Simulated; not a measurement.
**GdRe: one candidate of a structure search**

Where does this trial cell of GdRe go when cell and atoms are let free?

Method: DFT PBE, scalar-relativistic, plane waves, PAW.

### 1 The system as given

Symmetry: Fm-3m, No. 225, cubic system. Conventional cell: a = 5.323 Å, b = 5.323 Å, c = 5.323 Å, α = 90.00°, β = 90.00°, γ = 90.00°. Gd (site symmetry m-3m) is surrounded by 6 Re at 2.66 Å. Re (site symmetry m-3m) has 6 Gd at 2.66 Å as nearest neighbours.

As a file:

```
Gd Re
1.0
     0.00000    2.66138    2.66138
     2.66138    0.00000    2.66138
     2.66138    2.66138    0.00000
Gd Re
1 1
Cartesian
  0.0000 0.0000 0.0000
  2.6614 2.6614 2.6614
```

A structure generator made this guess: species swapped into a database cell of LaO (Fm-3m, No. 225), with Gd on the La sites and Re on the O sites. Lengths come from tabulated atomic sizes and are only a guess.

### 2 The guess as it stands, on a coarse mesh

input.yaml reads:

```yaml
crystal:
  lattice:
    - [0.0, 2.66137956, 2.66137956]
    - [2.66137956, 0.0, 2.66137956]
    - [2.66137956, 2.66137956, 0.0]
  atoms:
    - { symbol: Gd, position: [0.0, 0.0, 0.0], spin: 7.0 }
    - { symbol: Re, position: [0.5, 0.5, 0.5] }
basis:
  ecutwfc: 420
kpoints:
  mp_grid: { grid: [6, 6, 6] }
hamiltonian:
  xc: pbe
scf:
  occupations: { method: gaussian, width: 0.1 }
  lower_state_search: "off"
output:
  forces: true
  stress: true
  eigenvalues: true
  populations: true
magnetization:
  spin_polarized: true
```

On the command line:

```sh
$ dft run input.yaml --threads 1 --pin off --max-ram 2560MiB --backend cpu --events-out ev --progress --plain --runs-dir out
```

Log (excerpt; [...] marks lines left out):

```text
[...]
SCF converged after 18 iterations
Magnetization: 5.6664 μB (19.3332 up, 13.6668 down)
Absolute magnetization: 7.8621 μB (∫|ρ↑−ρ↓|, with the PAW one-centre terms)
Spin contamination: 1.0160 ħ² per cell (⟨S²⟩ above its minimum at these occupations)
Per-site moments (μB) at R_I (Å): [(6.683638145323882, 1.0978190685), (-0.9124035662538235, 1.0978190685)]
Free energy (F): -20196.895019 eV
[...]
E sigma→0 (E₀):  -20196.887005 eV
Entropy (-TS):   -0.016029 eV (-8.015 meV/atom)
Fermi energy:    19.562004 eV
[...]
--- Forces (eV/Å), atoms counted from 1 ---
  atom   1  Gd    -0.00000000     0.00000000     0.00000000
  atom   2  Re     0.00000000    -0.00000000     0.00000000
[...]
--- Stress (GPa, compression-positive) ---
       27.420757       0.000000       0.000000
        0.000000      27.420757      -0.000000
        0.000000       0.000000      27.420757
  P = ⅓ Tr σ = 27.4208 GPa (274.208 kbar)
--- Band table (eV; the first three rows and the last of 32) ---
  k-point 0 ↑: bands = ["-59.0491", "-23.6786", "-21.0141", "-21.0141", "-21.0141", "-1.0828", "-1.0828", "-1.0828", "13.6950", "16.6629", "16.7642", "16.7642", "16.7704", "16.7704", "16.7704", "16.8599", "16.8599", "16.8599", "16.9519", "16.9519", "16.9519", "27.2695", "27.2695", "27.2695"]
[...]
--- Löwdin populations: 2 sites ---
  site symbol       q [e]    m [muB]
     0     Gd     18.3711     6.8538
     1     Re     14.5749    -1.1751
  spilling = 0.001638 (of n_electrons = 33.000000)
```

Run time: 3.6 s. Hardware: 1 thread of Intel Xeon Platinum 8488C (Sapphire Rapids), shared host; peak memory 0.38 GiB.

Per atom:

```
atom  moment in the atom's sphere (μB)  Löwdin electrons
 Gd1                              6.68             18.37
 Re2                             -0.91             14.57
```

Read-out: pressure 27.4 GPa, largest force 0.00 eV/Å, gap on this mesh none (metal). A guess like this is first relaxed loosely on the coarse mesh.

### 3 A loose first relaxation

Changes to input.yaml since step 2:

```diff
@@ -24 +24,6 @@
   spin_polarized: true
+relax:
+  adjacent_minimum: "off"
+  f_tol: 0.04
+  max_steps: 70
+  cell: { stress_tol: 0.4 }
```

On the command line:

```sh
$ dft run input.yaml --threads 1 --pin off --max-ram 2560MiB --backend cpu --events-out ev --progress --plain --runs-dir out
```

Log:

```text
Warning: RAYON_NUM_THREADS=1 ignored (pool sized by the plan → 1); use --threads N
Gd: projections on atomic orbitals take those of the free atom [Kr 4d10] 4f7 5s2 5p6 5d1 6s2, of charge +0.00 (hamiltonian.pseudopotentials.projection_atoms); the dataset's partial waves leave at most 2.5e-4 of an orbital's norm unspanned inside its sphere
Engine: dft, x86_64-unknown-linux-gnu
Pseudopotentials: kind: paw
Pseudopotential: Gd, paw, valence charge 18, recommended cutoff 420 eV (normal), Gd.paw
Pseudopotential: Re, paw, valence charge 15, recommended cutoff 420 eV (normal), Re.paw
Functional definition: PBE
  parameter kappa = 0.804
  parameter beta = 0.06672455060314922
  exchange = pbe_x(kappa = kappa, mu = beta*pi^2/3)
  correlation = pbe_c(beta = beta)
Crystal: 2 atoms, lattice volume = 37.701 Å³
Basis set: ecut = 420 eV, 725 PW (Γ), exchange–correlation on 54×54×54 points (8 copies of the dense FFT grid, shifted against one another)
Bands: 24, of which v1, the nominal top of the filled ones, is band 17 counted from 1 (16 counted from 0)
Symmetry: 48 space group operations
Space group: Fm-3m (ITA 225), of the structure as read, at distance tolerance 3.4e-5 Å
Magnetic group: BNS 225.116 (UNI 1618), of the structure as read, at distance tolerance 3.4e-5 Å
k-points: 16 of 216
Non-local potential: Gd, projectors of the file, l = 0: 3, l = 1: 2, l = 2: 2, l = 3: 3
Non-local potential: Re, projectors of the file, l = 0: 3, l = 1: 2, l = 2: 2, l = 3: 1
PAW form: soft (Blöchl's): semilocal exchange-correlation on the pseudo side does not see the compensation charge
PAW one-centre angular grid: Gd, 590 points (default); XC on 64 Gauss nodes
PAW one-centre angular grid: Re, 590 points (default); XC on 64 Gauss nodes
Initial density: superposition of atomic densities (chi_scale 0.1, normalization cell)
Starting moments: Σ|m| = 7 μB on 1 of 2 sites
Initial wavefunctions: pseudopotential atomic-orbital guess
Functional: x = pbe(κ = 0.804, μ = 0.2195149727645171), c = pbe(β = 0.06672455060314922)
SCF iter   1: F=—  HF=-20195.624299 eV  |F-HF|=—  |Δ(HF+E_count)|=         —  Δρ=2.72e-1 (↑8.46e-2 ↓2.72e-1)  dr2=2.47e1  dr2_m=8.44e0  M=5.421 μB ∫|m|=6.422 μB  β_m=0.11  ethr=3.10e-3  ⟨swp⟩=5.1  Hψ=2918  notcnv=0
Mixer restart at iter 1: flushing history
preconditioner: auto → Kerker (q_TF=auto, 2.668 Å⁻¹)  [metal: Δε(μ)=0.005 eV  Ē_g=9.149 eV  σ=0.100 eV  W_gap=0.03  n_scr=14 (ndim 8)  ℏωp=29.0 eV  f_vac=0.000  D(μ)=5.68/eV (n_scr^D=88)]
spin=Collinear: Kerker preconditioning applied to the charge; magnetization (m = ρ↑ − ρ↓) channel mixes plain (no charge-response kernel on spin).
SCF iter   2: F=—  HF=-20194.688883 eV  |F-HF|=—  |Δ(HF+E_count)|=   9.35e-1  Δρ=2.18e-1 (↑1.98e-1 ↓2.18e-1)  dr2=2.52e-1  dr2_m=1.49e1  M=6.767 μB ∫|m|=7.181 μB  β_m=1.00  ethr=3.10e-3  ⟨swp⟩=2.9  Hψ=1723  notcnv=0  defer=42
SCF iter   3: F=—  HF=-20192.402713 eV  |F-HF|=—  |Δ(HF+E_count)|=    2.29e0  Δρ=3.48e-2 (↑1.35e-2 ↓3.48e-2)  dr2=4.38e-1  dr2_m=1.05e-1  M=6.327 μB ∫|m|=7.207 μB  β_m=0.30  ethr=7.65e-4  ⟨swp⟩=2.6  Hψ=1823  notcnv=0  defer=43
SCF iter   4: F=—  HF=-20194.817220 eV  |F-HF|=—  |Δ(HF+E_count)|=    2.41e0  Δρ=3.13e-2 (↑8.30e-3 ↓3.13e-2)  dr2=6.23e-1  dr2_m=6.83e-2  M=6.260 μB ∫|m|=7.307 μB  β_m=1.00  ethr=7.65e-4  ⟨swp⟩=2.5  Hψ=1550  notcnv=0  defer=42
SCF iter   5: F=—  HF=-20195.679350 eV  |F-HF|=—  |Δ(HF+E_count)|=   8.62e-1  Δρ=1.11e-2 (↑4.60e-3 ↓1.11e-2)  dr2=5.81e-2  dr2_m=1.44e-2  M=6.023 μB ∫|m|=7.472 μB  β_m=1.00  ethr=7.65e-4  ⟨swp⟩=2.3  Hψ=1300  notcnv=0  defer=42
SCF iter   6: F=—  HF=-20196.285277 eV  |F-HF|=—  |Δ(HF+E_count)|=   6.06e-1  Δρ=1.31e-2 (↑1.11e-2 ↓1.31e-2)  dr2=2.31e-1  dr2_m=5.38e-3  M=5.841 μB ∫|m|=7.524 μB  β_m=0.30  ethr=1.76e-4  ⟨swp⟩=2.1  Hψ=1430  notcnv=0  defer=44
SCF iter   7: F=—  HF=-20196.599061 eV  |F-HF|=—  |Δ(HF+E_count)|=   3.14e-1  Δρ=8.51e-3 (↑8.51e-3 ↓4.29e-3)  dr2=1.27e-2  dr2_m=1.22e-2  M=5.847 μB ∫|m|=7.618 μB  β_m=1.00  ethr=1.76e-4  ⟨swp⟩=2.2  Hψ=1407  notcnv=0  defer=43
SCF iter   8: F=—  HF=-20196.738988 eV  |F-HF|=—  |Δ(HF+E_count)|=   1.40e-1  Δρ=3.79e-3 (↑3.79e-3 ↓2.30e-3)  dr2=1.08e-3  dr2_m=3.12e-3  M=5.788 μB ∫|m|=7.701 μB  β_m=1.00  ethr=3.84e-5  ⟨swp⟩=2.0  Hψ=1211  notcnv=0  defer=42
SCF iter   9: F=—  HF=-20196.810439 eV  |F-HF|=—  |Δ(HF+E_count)|=   7.15e-2  Δρ=1.73e-3 (↑1.40e-3 ↓1.73e-3)  dr2=1.71e-4  dr2_m=8.14e-4  M=5.753 μB ∫|m|=7.753 μB  β_m=1.00  ethr=3.28e-6  ⟨swp⟩=2.1  Hψ=1349  notcnv=0  defer=42
SCF iter  10: F=—  HF=-20196.849751 eV  |F-HF|=—  |Δ(HF+E_count)|=   3.93e-2  Δρ=1.12e-3 (↑7.40e-4 ↓1.12e-3)  dr2=4.22e-4  dr2_m=2.17e-4  M=5.733 μB ∫|m|=7.786 μB  β_m=0.30  ethr=5.19e-7  ⟨swp⟩=2.3  Hψ=1393  notcnv=0  defer=42
Mixer restart at iter 10: flushing history
spin-set hold released at iteration 10 (site moments contracting): the magnetisation degrees of freedom join the quasi-Newton model from the next iteration; the mixer history was flushed
SCF iter  11: F=—  HF=-20196.871909 eV  |F-HF|=—  |Δ(HF+E_count)|=   2.22e-2  Δρ=9.03e-4 (↑7.51e-4 ↓9.03e-4)  dr2=5.33e-5  dr2_m=2.25e-4  M=5.727 μB ∫|m|=7.795 μB  β_m=0.65  ethr=5.19e-7  ⟨swp⟩=2.0  Hψ=1209  notcnv=0  defer=42
SCF iter  12: F=—  HF=-20196.896248 eV  |F-HF|=—  |Δ(HF+E_count)|=   2.43e-2  Δρ=2.23e-3 (↑1.92e-3 ↓2.23e-3)  dr2=6.39e-3  dr2_m=1.41e-4  M=5.706 μB ∫|m|=7.836 μB  β_m=0.48  ethr=1.62e-7  ⟨swp⟩=3.2  Hψ=1750  notcnv=0  defer=42
SCF iter  13: F=—  HF=-20196.894860 eV  |F-HF|=—  |Δ(HF+E_count)|=   1.39e-3  Δρ=6.39e-4 (↑5.14e-4 ↓6.39e-4)  dr2=5.35e-5  dr2_m=1.05e-4  M=5.703 μB ∫|m|=7.832 μB  β_m=0.74  ethr=1.62e-7  ⟨swp⟩=2.9  Hψ=1590  notcnv=0  defer=42
SCF iter  14: F=—  HF=-20196.894929 eV  |F-HF|=—  |Δ(HF+E_count)|=   6.96e-5  Δρ=4.03e-4 (↑3.67e-4 ↓4.03e-4)  dr2=2.16e-5  dr2_m=4.71e-5  M=5.694 μB ∫|m|=7.841 μB  β_m=0.87  ethr=1.62e-7  ⟨swp⟩=2.0  Hψ=1069  notcnv=0  defer=42
SCF iter  15: F=—  HF=-20196.894993 eV  |F-HF|=—  |Δ(HF+E_count)|=   6.39e-5  Δρ=2.36e-4 (↑1.94e-4 ↓2.36e-4)  dr2=7.20e-6  dr2_m=1.40e-5  M=5.681 μB ∫|m|=7.851 μB  β_m=0.93  ethr=6.54e-8  ⟨swp⟩=2.3  Hψ=1249  notcnv=0  defer=42
SCF iter  16: F=—  HF=-20196.895018 eV  |F-HF|=—  |Δ(HF+E_count)|=   2.49e-5  Δρ=4.22e-5 (↑4.22e-5 ↓2.99e-5)  dr2=1.86e-6  dr2_m=1.34e-7  M=5.668 μB ∫|m|=7.861 μB  β_m=0.88  ethr=2.18e-8  ⟨swp⟩=2.5  Hψ=1330  notcnv=0  defer=42
SCF iter  17: F=—  HF=-20196.895019 eV  |F-HF|=—  |Δ(HF+E_count)|=   7.85e-7  Δρ=2.35e-5 (↑9.38e-6 ↓2.35e-5)  dr2=2.24e-7  dr2_m=6.28e-8  M=5.667 μB ∫|m|=7.862 μB  β_m=0.94  ethr=5.65e-9  ⟨swp⟩=2.0  Hψ=1169  notcnv=0  defer=42
SCF iter  18: F=-20196.895019 eV  HF=-20196.895019 eV  |F-HF|=1.03e-7  |Δ(HF+E_count)|=   1.79e-7  Δρ=9.34e-6 (↑9.34e-6 ↓7.91e-6)  dr2=7.86e-8  dr2_m=1.93e-9  M=5.666 μB ∫|m|=7.862 μB  ethr=3.03e-10  ⟨swp⟩=8.3  Hψ=3467  notcnv=0
SCF 1 converged in 18 iterations: F = -20196.895019 eV  dr2 = 7.86e-8
relax step   1: F+E_penalty+E_count = -20196.89501907 eV  Δ(F+E_penalty+E_count) = +0.000e0 eV  max|allowed force component| = 3.773e-29 eV/Å  Δτ_max = 0.0000 Å  P = +27.421 GPa  Ω = 37.701 Å³  (18 SCF iters, dr2 threshold 1.00e-7 eV, accepted)
[... 21 lines left out ...]
relax step   2: F+E_penalty+E_count = -20197.49313792 eV  Δ(F+E_penalty+E_count) = -5.981e-1 eV  max|allowed force component| = 1.304e-28 eV/Å  Δτ_max = 0.0000 Å  P = +8.567 GPa  Ω = 43.488 Å³  energy of the carried Pulay correction = -2.813e-3 eV  (12 SCF iters, dr2 threshold 2.00e-7 eV, accepted)
[... 16 lines left out ...]
relax step   3: F+E_penalty+E_count = -20197.59444424 eV  Δ(F+E_penalty+E_count) = -1.013e-1 eV  max|allowed force component| = 9.072e-30 eV/Å  Δτ_max = 0.0000 Å  P = +1.832 GPa  Ω = 46.740 Å³  energy of the carried Pulay correction = -4.226e-3 eV  (9 SCF iters, dr2 threshold 2.00e-7 eV, accepted)
[... 12 lines left out ...]
relax step   4: F+E_penalty+E_count = -20197.59995336 eV  Δ(F+E_penalty+E_count) = -5.509e-3 eV  max|allowed force component| = 7.770e-29 eV/Å  Δτ_max = 0.0000 Å  P = +0.143 GPa  Ω = 47.711 Å³  energy of the carried Pulay correction = -4.627e-3 eV  (7 SCF iters, dr2 threshold 2.00e-7 eV, accepted)
[... 13 lines left out ...]
relax step   5: F+E_penalty+E_count = -20197.61289518 eV  Δ(F+E_penalty+E_count) = -1.294e-2 eV  max|allowed force component| = 1.457e-28 eV/Å  Δτ_max = 0.0000 Å  P = +0.650 GPa  Ω = 47.711 Å³  stress off target by 6.50e-1 GPa  SCF on the basis re-selected at this cell (its energy is not comparable with the rows above)  (7 SCF iters)
[... 12 lines left out ...]
relax step   6: F+E_penalty+E_count = -20197.61361736 eV  Δ(F+E_penalty+E_count) = -7.222e-4 eV  max|allowed force component| = 1.904e-28 eV/Å  Δτ_max = 0.0000 Å  P = +0.086 GPa  Ω = 48.094 Å³  energy of the carried Pulay correction = -1.537e-4 eV  (6 SCF iters, dr2 threshold 2.00e-7 eV, accepted)
[... 9 lines left out ...]
relax step   7: F+E_penalty+E_count = -20197.61377530 eV  Δ(F+E_penalty+E_count) = -1.579e-4 eV  max|allowed force component| = 1.688e-28 eV/Å  Δτ_max = 0.0000 Å  P = +0.084 GPa  Ω = 48.094 Å³  stress off target by 8.37e-2 GPa  SCF on the basis re-selected at this cell (its energy is not comparable with the rows above)  (5 SCF iters)
basis re-selected at this cell: Δ(F+E_penalty+E_count) = -1.579e-4 eV, ΔP = -0.002 GPa vs the last step (what re-selecting the basis moved, of the pressure what is left beyond the Pulay correction that the steps carried, after the strain that the cell walked since its last selection, with what the two solves' SCF thresholds leave and, on support functions, any second-order correction that the steps lacked; it is no measure of the basis error at this ecutwfc). This SCF's stress stands 8.37e-2 GPa from its target on what of the cell is left free (relax.cell.stress_tol is 4.00e-1 GPa) and its largest allowed force component is 1.69e-28 eV/Å (relax.f_tol is 4.00e-2 eV/Å): within both
SCF converged after 5 iterations
Magnetization: 5.1430 μB (19.0715 up, 13.9285 down)
Absolute magnetization: 8.7318 μB (∫|ρ↑−ρ↓|, with the PAW one-centre terms)
Spin contamination: 1.6642 ħ² per cell (⟨S²⟩ above its minimum at these occupations)
Per-site moments (μB) at R_I (Å): [(6.8514901542764175, 1.1906286153337917), (-1.5415630508187508, 1.1906286153337917)]
Free energy (F): -20197.613775 eV
Harris-Foulkes:  -20197.613775 eV  (|F-HF|=3.78e-10)
Internal energy: -20197.599953 eV  (E = F + TS)
E sigma→0 (E₀):  -20197.606864 eV
Entropy (-TS):   -0.013822 eV (-6.911 meV/atom)
Fermi energy:    14.785391 eV
--- Per-component energies (eV) ---
  E_band       = -157.050734
  E_kinetic    = 944.397380
  E_local      = -3094.682099  (includes V_loc(G=0)·N_el)
  E_nonlocal   = 345.207997
  E_hartree    = 1226.172463
  E_xc         = -635.014035
  E_vxc        = -554.402912  (∫ρ·V_xc dr)
  E_paw        = -15110.416001  (= ΣΔE_a)
  E_vpaw       = -249.916937  (= ΣTr[D̂ρ^β])
  E_aug_tail   = -0.000072  (compensation charges beyond the density's cutoff)
  E_ewald      = -3873.265585
  E_smearing   = -0.013822  (= −TS)
  E_closure    = -0.000000  (closes the sum)
  Σ components = -20197.613775   (vs F -20197.613775, Δ=0.00e0)
--- Forces (eV/Å), atoms counted from 1 ---
  atom   1  Gd     0.00000000    -0.00000000    -0.00000000
  atom   2  Re    -0.00000000     0.00000000     0.00000000
  max |Σ_I F_I| component: 3.36e-28 eV/Å
--- Stress (GPa, compression-positive) ---
        0.083732      -0.000000      -0.000000
       -0.000000       0.083732       0.000000
       -0.000000      -0.000000       0.083732
  P = ⅓ Tr σ = 0.0837 GPa (0.837 kbar)
--- Band table (eV; the first three rows and the last of 32) ---
  k-point 0 ↑: bands = ["-63.6639", "-28.9019", "-25.5014", "-25.5014", "-25.5014", "-6.3226", "-6.3226", "-6.3226", "9.3854", "11.5063", "11.5552", "11.5552", "11.5552", "11.6035", "11.6035", "11.6035", "13.0327", "13.0327", "13.2854", "13.2854", "13.2854", "20.9352", "20.9352", "20.9352"]
  k-point 1 ↑: bands = ["-63.6638", "-28.9036", "-25.5016", "-25.5016", "-25.4974", "-6.3962", "-6.3442", "-6.3442", "9.9714", "11.5025", "11.5367", "11.5367", "11.5434", "11.5637", "11.5637", "11.6043", "13.2999", "13.4123", "13.4123", "13.6625", "13.6625", "19.7847", "20.3000", "20.3000"]
  k-point 2 ↑: bands = ["-63.6637", "-28.9070", "-25.5022", "-25.5022", "-25.4896", "-6.5388", "-6.3871", "-6.3871", "11.4125", "11.4965", "11.4965", "11.5066", "11.5255", "11.5255", "11.6059", "11.6156", "13.3976", "14.4296", "14.4296", "14.6198", "14.6198", "17.6776", "18.2998", "18.2998"]
  k-point 15 ↓: bands = ["-64.3843", "-26.4968", "-26.4692", "-26.4648", "-25.8294", "-4.3431", "-4.2828", "-4.2610", "12.0982", "12.4945", "13.3087", "13.6237", "13.8934", "14.8812", "16.4578", "16.4958", "16.5533", "16.6787", "16.7369", "16.7619", "16.7847", "17.2697", "18.3630", "18.9315"]
--- Relaxed structure (5 steps of the walk, 5 accepted, 2 SCFs on fresh bases) ---
  F+E_penalty+E_count = -20197.61377530 eV   max|allowed force component| = 1.688e-28 eV/Å   (the final SCF, on the basis selected at the relaxed cell)
  cell:  # Å, volume = 48.0936 Å³
    - [-8.35163322266793e-34, 2.886372400809192, 2.886372400809192]
    - [2.886372400809192, -2.413932500584286e-33, 2.886372400809192]
    - [2.886372400809192, 2.886372400809192, -2.7204509744381613e-33]
  atoms:
    - { symbol: Gd, position: [-2.1106706294168824e-35, 1.8091462537798807e-35, 3.0152437563254875e-35] }
    - { symbol: Re, position: [0.5000000000000001, 0.5000000000000001, 0.5000000000000001] }
--- Löwdin populations: 2 sites ---
  site symbol       q [e]    m [muB]
     0     Gd     18.0991     7.0671
     1     Re     14.8340    -1.9177
  spilling = 0.002027 (of n_electrons = 33.000000)
```

Wall time 12 s (1 thread of Intel Xeon Platinum 8488C (Sapphire Rapids), shared host); peak memory 0.4 GiB.

Step by step:

| step | E - E(step 1) (eV/cell) | largest force component (eV/Å) | pressure (GPa) | volume (Å³) |
| --- | --- | --- | --- | --- |
| 1 | 0.0000 | 0.0000 | 27.42 | 37.70 |
| 2 | -0.5981 | 0.0000 | 8.57 | 43.49 |
| 3 | -0.6994 | 0.0000 | 1.83 | 46.74 |
| 4 | -0.7049 | 0.0000 | 0.14 | 47.71 |
| 5 | -0.7179 | 0.0000 | 0.65 | 47.71 |
| 6 | -0.7186 | 0.0000 | 0.09 | 48.09 |
| 7 | -0.7188 | 0.0000 | 0.08 | 48.09 |

Step 1 is the start. Steps 5, 7 each repeat the geometry before them on a plane-wave basis chosen anew, so the energy can jump there without any move.

Lengths and angles in the start's conventional setting:

|  | before | after | change |
| --- | --- | --- | --- |
| a (Å) | 5.323 | 5.773 | +8.5 % |
| b (Å) | 5.323 | 5.773 | +8.5 % |
| c (Å) | 5.323 | 5.773 | +8.5 % |
| volume (Å³/atom) | 18.85 | 24.05 | +27.6 % |
| shortest distance (Å) | 2.661 | 2.886 | +8.5 % |
| space group (0.01 Å) | Fm-3m | Fm-3m | same |

Forces and stress were held to the start's 48 operations: a distortion of lower symmetry was not tested.

Site by site:

```
atom  moment in the atom's sphere (μB)  Löwdin electrons
 Gd1                              6.85             18.10
 Re2                             -1.54             14.83
```

(Part 1 of 3 ends here.)
